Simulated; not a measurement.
# LaIrGe3 (I4mm): melt, quench and glass, part 2 of 4

What does a liquid and a glass of the formula of LaIrGe3 (I4mm) look like? Random packing, a short run at 2760 K, a quench and a relaxation.

DFT PBE, scalar-relativistic, plane waves, PAW.

### 7 Snapshots as a file

Extended XYZ, with forces in eV/Å:

```xyz
15
Lattice="6.910 0.000 0.000 0.000 6.910 0.000 0.000 0.000 6.910" Properties=species:S:1:pos:R:3:forces:R:3 pbc="T T T" time_fs=102.0 T=1691 dE=2.5130
Ge    3.969    6.928    4.559    0.012    0.462    0.468
Ge    4.820    4.704    3.536   -2.677   -1.849    0.312
Ge    2.981    2.744    5.001    0.231    0.596   -0.320
Ge    6.215    1.909    0.907   -1.888    0.512   -1.517
Ge    5.848    6.146    2.017    1.167    1.715    0.152
Ge    0.622    2.209    5.350   -0.642    0.392    0.640
Ge    3.288    2.039    0.682    0.983    0.584    1.267
Ge    6.910    3.609    3.211    1.670   -1.049   -0.160
Ge    6.461   -0.275    5.582   -0.868    1.376   -0.270
Ir    4.638    1.459    2.850    1.141    0.537   -0.879
Ir    2.602    3.452    2.669   -0.419    0.492    0.167
Ir    2.178    7.122    6.481   -1.143    1.839   -0.980
La    1.357    0.649    2.763    1.250   -0.385    0.538
La    1.044    4.812    0.220   -0.675   -2.363    0.616
La    3.914    5.324    7.014    1.860   -2.859   -0.033
15
Lattice="6.910 0.000 0.000 0.000 6.910 0.000 0.000 0.000 6.910" Properties=species:S:1:pos:R:3:forces:R:3 pbc="T T T" time_fs=207.0 T=3193 dE=3.7325
Ge    4.117    7.130    4.761   -1.379    0.396   -1.891
Ge    4.491    4.792    3.675   -0.676   -0.486   -1.518
Ge    3.086    2.769    5.076    0.128    0.969   -0.830
Ge    5.902    2.394    0.894    0.383    0.172   -2.267
Ge    5.538    6.747    1.850    3.313   -4.622   -0.455
Ge    0.685    2.482    5.098   -0.039   -1.052    1.085
Ge    2.854    1.944    0.682    1.746    2.479    0.494
Ge    6.858    3.621    3.233   -0.633    1.135   -1.674
Ge    6.294    0.266    5.377    2.789   -0.848    1.390
Ir    4.657    1.617    2.635   -3.080    4.177    3.612
Ir    2.283    3.316    2.562    0.534    0.879    0.876
Ir    2.365    7.035    6.348   -1.720   -0.906   -0.144
La    1.579    0.410    2.649   -0.782   -1.085    1.881
La    0.841    4.712    0.154   -1.104    1.145   -0.033
La    4.056    5.091    7.012    0.521   -2.355   -0.528
15
Lattice="6.910 0.000 0.000 0.000 6.910 0.000 0.000 0.000 6.910" Properties=species:S:1:pos:R:3:forces:R:3 pbc="T T T" time_fs=309.0 T=4292 dE=2.9002
Ge    4.030    7.303    4.621   -1.183   -0.559    1.198
Ge    4.189    5.058    3.653    0.245   -0.990   -2.740
Ge    2.937    3.086    4.819   -1.069   -0.951   -0.333
Ge    5.958    2.223    0.457   -1.134   -1.626    0.431
Ge    5.806    6.328    1.954   -0.743    0.336    0.927
Ge    0.436    2.481    5.140    0.777   -0.293   -0.928
Ge    3.447    1.927    0.696   -2.331   -0.698   -2.371
Ge    6.688    3.701    3.082    0.047    0.167   -0.584
Ge    6.368    0.141    5.102    0.759   -1.305    1.219
Ir    4.474    1.671    2.697    3.639    0.703    1.632
Ir    2.446    3.430    2.442   -1.336    0.754    0.897
Ir    2.328    6.674    6.470    0.399    1.824    0.276
La    1.571    0.452    2.811    0.241   -0.229   -0.949
La    0.834    4.404    0.286    0.881    2.683   -0.122
La    4.184    4.900    6.677    0.808    0.185    1.448
15
Lattice="6.910 0.000 0.000 0.000 6.910 0.000 0.000 0.000 6.910" Properties=species:S:1:pos:R:3:forces:R:3 pbc="T T T" time_fs=411.0 T=3169 dE=4.1943
Ge    3.583    7.149    4.739    2.859   -0.117   -1.618
Ge    4.131    4.896    3.184    0.924    0.444    0.237
Ge    2.698    2.951    4.863    6.225    1.903   -1.267
Ge    5.931    1.791    0.579    1.692    2.583   -0.766
Ge    5.206    6.780    1.751    0.468   -2.119    1.696
Ge    0.732    2.405    5.191   -5.882   -2.085    1.669
Ge    3.489    2.085    0.599   -1.257    1.251    0.587
Ge    6.806    3.900    3.463   -0.423    0.468   -1.826
Ge    5.978    0.258    4.902    0.852   -0.604   -0.171
Ir    4.525    1.819    2.842    0.618    1.161    2.176
Ir    2.379    3.667    2.360   -1.921   -1.418    0.562
Ir    2.292    7.221    6.565   -2.035   -0.631    1.390
La    1.574    0.251    2.887   -1.709    0.530   -1.953
La    0.752    4.733    0.281    0.132    0.473   -0.495
La    4.375    5.008    6.669   -0.545   -1.839   -0.221
15
Lattice="6.910 0.000 0.000 0.000 6.910 0.000 0.000 0.000 6.910" Properties=species:S:1:pos:R:3:forces:R:3 pbc="T T T" time_fs=513.0 T=2600 dE=3.8613
Ge    3.888    7.436    4.895    1.880    1.388   -3.166
Ge    4.084    5.166    3.173   -0.445   -0.717   -0.328
Ge    3.138    3.145    4.837   -1.091   -1.785   -1.312
Ge    6.568    2.464    1.087   -1.566   -1.116    1.725
Ge    5.301    6.745    1.674    1.216   -0.517    0.329
Ge    0.522    2.218    5.706   -0.274   -0.671   -0.892
Ge    3.305    2.007    1.057   -0.697    0.935   -0.861
Ge    7.031    4.137    3.844   -1.257    0.010    0.268
Ge    6.191   -0.083    4.878    0.109    0.383    0.489
Ir    4.791    1.834    2.843   -0.299    1.019    1.429
Ir    2.022    3.939    2.528    1.981   -1.261    0.410
Ir    2.214    7.345    6.354   -1.639   -0.388    1.958
La    1.477    0.152    3.217    0.600    0.728   -1.861
La    0.960    4.732    0.186   -0.101    3.117   -1.021
La    4.274    5.090    6.454    1.583   -1.124    2.834
15
Lattice="6.910 0.000 0.000 0.000 6.910 0.000 0.000 0.000 6.910" Properties=species:S:1:pos:R:3:forces:R:3 pbc="T T T" time_fs=618.0 T=3149 dE=2.2032
Ge    3.950    7.386    4.702    2.314    0.409   -2.033
Ge    4.082    4.951    2.958    0.481    0.634   -0.672
Ge    2.403    2.636    4.706    0.152    0.271    0.351
Ge    6.633    2.391    1.276   -1.022    1.099    0.626
Ge    5.324    6.930    1.812   -0.114   -0.832   -0.061
Ge    0.189    1.664    5.925   -0.078    1.360    0.123
Ge    3.050    2.202    1.102    0.880   -0.865   -0.985
Ge    6.792    4.401    3.509   -0.651   -0.810   -0.402
Ge    6.380   -0.369    4.980   -1.034   -1.262    1.042
Ir    4.684    2.016    3.008   -0.609    0.812   -0.286
Ir    2.090    3.831    2.528   -0.248    0.118    1.154
Ir    2.390    7.350    6.301   -1.005    0.144    1.171
La    1.297    0.166    2.966    1.597    0.859   -1.576
La    1.363    4.863   -0.160   -3.121   -0.470   -0.562
La    4.282    4.759    6.150    2.456   -1.466    2.109
15
Lattice="6.910 0.000 0.000 0.000 6.910 0.000 0.000 0.000 6.910" Properties=species:S:1:pos:R:3:forces:R:3 pbc="T T T" time_fs=720.0 T=3704 dE=4.1761
Ge    4.329    7.406    4.362   -1.916    0.037   -0.524
Ge    4.294    5.338    2.645   -1.017   -0.135    0.956
Ge    2.316    2.329    4.341    1.509   -1.069    3.554
Ge    6.076    2.858    1.091    2.794   -1.876    0.910
Ge    5.568    7.294    1.164    0.337   -0.548    0.557
Ge    0.335    1.350    5.803   -3.983    2.776    0.632
Ge    3.070    2.003    0.525    0.722    1.451    2.061
Ge    6.933    4.064    3.457   -2.430   -0.702    0.173
Ge    6.338   -0.649    4.860   -0.140   -1.683    0.556
Ir    4.478    2.239    2.631   -0.825   -0.379    0.336
Ir    2.195    3.802    2.757    2.021    2.466   -4.549
Ir    2.306    7.317    5.998    3.898   -2.806    0.169
La    1.413   -0.156    2.886    1.112    1.178   -1.385
La    1.218    4.587   -0.034    0.950    0.503   -1.264
La    4.641    4.676    6.767   -3.033    0.787   -2.180
```

### 8 The quench, with velocities drawn anew

The input, input.yaml:

```yaml
crystal:
  lattice:
    - [6.9103564704, 0.0, 0.0]
    - [0.0, 6.9103564704, 0.0]
    - [0.0, 0.0, 6.9103564704]
  atoms:
    - { symbol: Ge, position: [0.626401686, 0.0717410888, 0.6312099467] }
    - { symbol: Ge, position: [0.6213884066, 0.7724551296, 0.3827384831] }
    - { symbol: Ge, position: [0.3352084384, 0.3369798305, 0.6281392789] }
    - { symbol: Ge, position: [0.8792591685, 0.413530823, 0.1579442476] }
    - { symbol: Ge, position: [0.8057024072, 0.0554660052, 0.1683867693] }
    - { symbol: Ge, position: [0.0484081801, 0.1953181338, 0.8397250671] }
    - { symbol: Ge, position: [0.444222753, 0.2898982284, 0.0759285081] }
    - { symbol: Ge, position: [0.0033330362, 0.5880374019, 0.5003210882] }
    - { symbol: Ge, position: [0.9171811447, 0.9061376708, 0.7033644608] }
    - { symbol: Ir, position: [0.6480528833, 0.3239892712, 0.3807863763] }
    - { symbol: Ir, position: [0.3176828853, 0.5501425404, 0.3989626221] }
    - { symbol: Ir, position: [0.3336727023, 0.0588916149, 0.8679434067] }
    - { symbol: La, position: [0.2045200498, 0.977362786, 0.4176615807] }
    - { symbol: La, position: [0.1762058118, 0.6637356964, 0.995103794] }
    - { symbol: La, position: [0.6716596515, 0.6766501793, 0.9793254455] }
basis:
  ecutwfc: 420
kpoints:
  mp_grid: { grid: [1, 1, 1] }
hamiltonian:
  xc: pbe
scf:
  occupations: { method: gaussian, width: 0.1 }
  convergence: { dr2_threshold: 1.0e-06 }
output:
  forces: true
  stress: true
  eigenvalues: true
md:
  timestep: 3.0
  n_steps: 240
  ensemble: nvt_langevin
  friction: 0.04
  temperature: 2760
  initial_velocities: maxwell_boltzmann
  seed: 498249
  temperature_schedule: [{ n_steps: 240, end_temperature: 300 }]
```

On the command line:

```console
$ dft run input.yaml --threads 8 --pin off --max-ram 14336MiB --backend cpu --events-out ev --progress --plain --runs-dir out
```

Output, cut to the lines that bear on the results:

```text
Warning: md: disabling space-group detection — thermal motion breaks the input geometry's symmetry, so no spatial operation reduces the k-mesh or symmetrises the density; time reversal is kept, so that k and −k are solved as one point where they differ and the mesh holds both, and exact [...]
Warning: scf.convergence.dr2_threshold = 1e-6 eV is looser than this run's default, which is 1e-7 eV or tighter. The error in the forces grows as the threshold's square root, so leave the key out unless less accurate forces are enough
Warning: output.stress: scf.convergence.dr2_threshold = 1e-6 eV is looser than the 1.5e-9 eV advised for a printed stress (1e-10 eV for each atom of the cell: 15). What an SCF threshold leaves in a stress goes as its square root, and in the free energy as the threshold itself, and one [...]
Warning: RAYON_NUM_THREADS=8 ignored (pool sized by the plan → 8); use --threads N
[...]
md step     0: t =     0.00 fs  T =  2576.0 K (target 2760.0 K)  F+E_penalty+E_count = -93213.40690986 eV  E_kin = 4.994606 eV  P_inst = 8.8689 GPa  (10 SCF iters)
[...]
md step    10: t =    30.00 fs  T =  2037.9 K (target 2662.6 K)  F+E_penalty+E_count = -93213.19001587 eV  E_kin = 3.951318 eV  P_inst = 8.9546 GPa  (6 SCF iters)
[...]
md step    20: t =    60.00 fs  T =  3562.6 K (target 2560.1 K)  F+E_penalty+E_count = -93214.46285917 eV  E_kin = 6.907512 eV  P_inst = 7.2651 GPa  (6 SCF iters)
[...]
md step    30: t =    90.00 fs  T =  2305.0 K (target 2457.6 K)  F+E_penalty+E_count = -93215.03503004 eV  E_kin = 4.469189 eV  P_inst = 5.2817 GPa  (6 SCF iters)
[...]
md step    38: t =   114.00 fs  T =  1219.9 K (target 2375.6 K)  F+E_penalty+E_count = -93216.14908925 eV  E_kin = 2.365304 eV  P_inst = 3.5178 GPa  (4 SCF iters)
md step    39: t =   117.00 fs  T =  1079.6 K (target 2365.4 K)  F+E_penalty+E_count = -93216.19076954 eV  E_kin = 2.093143 eV  P_inst = 3.5332 GPa  (4 SCF iters)
```

### 9 More of the same log: quench, thermostat set-point from 2760 to 300 K

The log, continued, cut to the lines that bear on the results:

```text
md step    40: t =   120.00 fs  T =  1337.3 K (target 2355.1 K)  F+E_penalty+E_count = -93216.22241155 eV  E_kin = 2.592960 eV  P_inst = 3.8053 GPa  (6 SCF iters)
[...]
md step    69: t =   207.00 fs  T =  1974.9 K (target 2057.9 K)  F+E_penalty+E_count = -93215.29305330 eV  E_kin = 3.829157 eV  P_inst = 3.4106 GPa  (5 SCF iters)
[...]
md step   127: t =   381.00 fs  T =  1182.9 K (target 1463.4 K)  F+E_penalty+E_count = -93215.80699078 eV  E_kin = 2.293532 eV  P_inst = 3.9664 GPa  (4 SCF iters)
[...]
md step   155: t =   465.00 fs  T =  1072.1 K (target 1176.4 K)  F+E_penalty+E_count = -93216.54919145 eV  E_kin = 2.078698 eV  P_inst = 2.1903 GPa  (5 SCF iters)
md step   156: t =   468.00 fs  T =  1068.4 K (target 1166.1 K)  F+E_penalty+E_count = -93216.54309864 eV  E_kin = 2.071554 eV  P_inst = 2.3870 GPa  (5 SCF iters)
```

### 10 The log goes on: quench, thermostat set-point from 2760 to 300 K

Output, continued, cut to the lines that bear on the results:

```text
md step   157: t =   471.00 fs  T =  1050.1 K (target 1155.9 K)  F+E_penalty+E_count = -93216.57113086 eV  E_kin = 2.036134 eV  P_inst = 2.4573 GPa  (4 SCF iters)
[...]
md step   178: t =   534.00 fs  T =   762.9 K (target 940.6 K)  F+E_penalty+E_count = -93216.51714346 eV  E_kin = 1.479260 eV  P_inst = 2.5879 GPa  (4 SCF iters)
[...]
  atom   7  Ge     0.50872753     0.03385205    -0.77947592
  atom   8  Ge     0.09992407    -0.32381346     0.06516464
[...]
--- Stress (GPa, compression-positive) ---
        0.762212       0.666712      -0.460034
        0.666712      -1.874760       1.553902
       -0.460035       1.553903       1.738432
  P = ⅓ Tr σ = 0.2086 GPa (2.086 kbar)
--- Band table (eV) ---
[...]
--- MD trajectory: 240 steps, t = 0.0 → 720.0 fs ---
  final state: T = 408.9 K   F+E_penalty+E_count = -93217.92082548 eV   E_kin = 0.792877 eV
```

Wall time 3.4 min (8 threads of Arm Neoverse V1, shared host); peak memory 0.55 GiB.

### 11 What the atoms did

The trajectory, every 13 steps (energies from step 0); msd is the mean square displacement from the start, the centre of mass held:

```csv
time (fs),T (K),potential energy change (meV/atom),pressure (GPa),msd Ir (Å²),msd Ge (Å²),msd La (Å²)
0.0,2576,0.0,8.9,0.000,0.000,0.000
39.0,1948,16.8,8.9,0.026,0.071,0.026
78.0,2504,-82.5,6.0,0.045,0.080,0.084
117.0,1080,-185.6,3.5,0.105,0.108,0.105
156.0,2125,-196.9,4.0,0.180,0.163,0.058
195.0,1975,-151.8,3.0,0.282,0.220,0.074
234.0,1773,-104.1,3.8,0.276,0.358,0.077
273.0,1758,-85.8,3.1,0.342,0.452,0.150
312.0,2366,-155.3,4.0,0.462,0.456,0.141
351.0,1774,-153.0,5.6,0.619,0.526,0.178
390.0,1115,-160.0,3.4,0.733,0.517,0.238
429.0,1360,-235.3,0.9,0.744,0.493,0.188
468.0,1068,-209.1,2.4,0.598,0.552,0.185
507.0,854,-214.0,2.3,0.522,0.474,0.195
546.0,1055,-209.1,2.4,0.512,0.454,0.236
585.0,926,-247.4,1.0,0.553,0.495,0.262
624.0,1138,-279.5,1.3,0.584,0.542,0.237
663.0,551,-285.8,1.3,0.607,0.504,0.263
702.0,519,-289.2,0.5,0.679,0.508,0.243
720.0,409,-300.9,0.5,0.664,0.520,0.236
```

time (fs), T (K) and a bar:
```
      0.0       2576 ##########################
     30.0       2038 ####################
     63.0       2895 ##############################
     93.0       2687 ###########################
    126.0       1738 ################
    156.0       2125 #####################
    189.0       1690 ###############
    219.0       2303 #######################
    249.0       1632 ###############
    282.0       1809 #################
    312.0       2366 ########################
    345.0       1889 ##################
    375.0       1239 ##########
    408.0       1110 ########
    438.0       1193 #########
    471.0       1050 ########
    501.0        913 ######
    531.0        662 ###
    564.0        905 ######
    594.0        771 ####
    627.0       1026 #######
    657.0        661 ###
    690.0        461 #
    720.0        409
```

Bonds that form or break, judged by distance (formed within 1.15 times the sum of covalent radii and held on average over 12 fs, broken when stretched by half; pairs already stretched at the start don't count as bonds):

| time (fs) | bond | event |
| --- | --- | --- |
| 210.0 | Ge1–Ge5 | forms |
| 327.0 | Ge5–Ge7 | forms |
| 360.0 | Ge3–Ge7 | forms |
| 384.0 | Ge6–Ge8 | forms |

Pair distribution over the second half of the run:

```
r (Å)  g Ge–Ge  g Ge–Ir  g Ge–La
 0.68     0.00     0.00     0.00
 0.84     0.00     0.00     0.00
 1.00     0.00     0.00     0.00
 1.16     0.00     0.00     0.00
 1.32     0.00     0.00     0.00
 1.48     0.00     0.00     0.00
 1.64     0.00     0.00     0.00
 1.80     0.00     0.00     0.00
 1.96     0.00     0.00     0.00
 2.12     0.00     0.04     0.00
 2.28     0.07     1.31     0.00
 2.44     1.18     4.74     0.00
 2.60     1.99     3.95     0.01
 2.76     2.50     2.19     0.25
 2.92     2.30     0.85     1.52
 3.08     1.40     0.43     2.37
 3.24     1.10     0.44     3.03
 3.40     0.88     0.51     1.93
```

First peaks of g(r) (not always the tallest), and, where a minimum follows, the mean number of second-named atoms round a first-named one up to the next minimum:

| pair | peak (Å) | height | minimum (Å) | neighbours |
| --- | --- | --- | --- | --- |
| Ge–Ge | 2.76 | 2.5 | - | - |
| Ge–Ir | 2.52 | 4.8 | 3.16 | 1.7 |

[end of part 2 of 4]
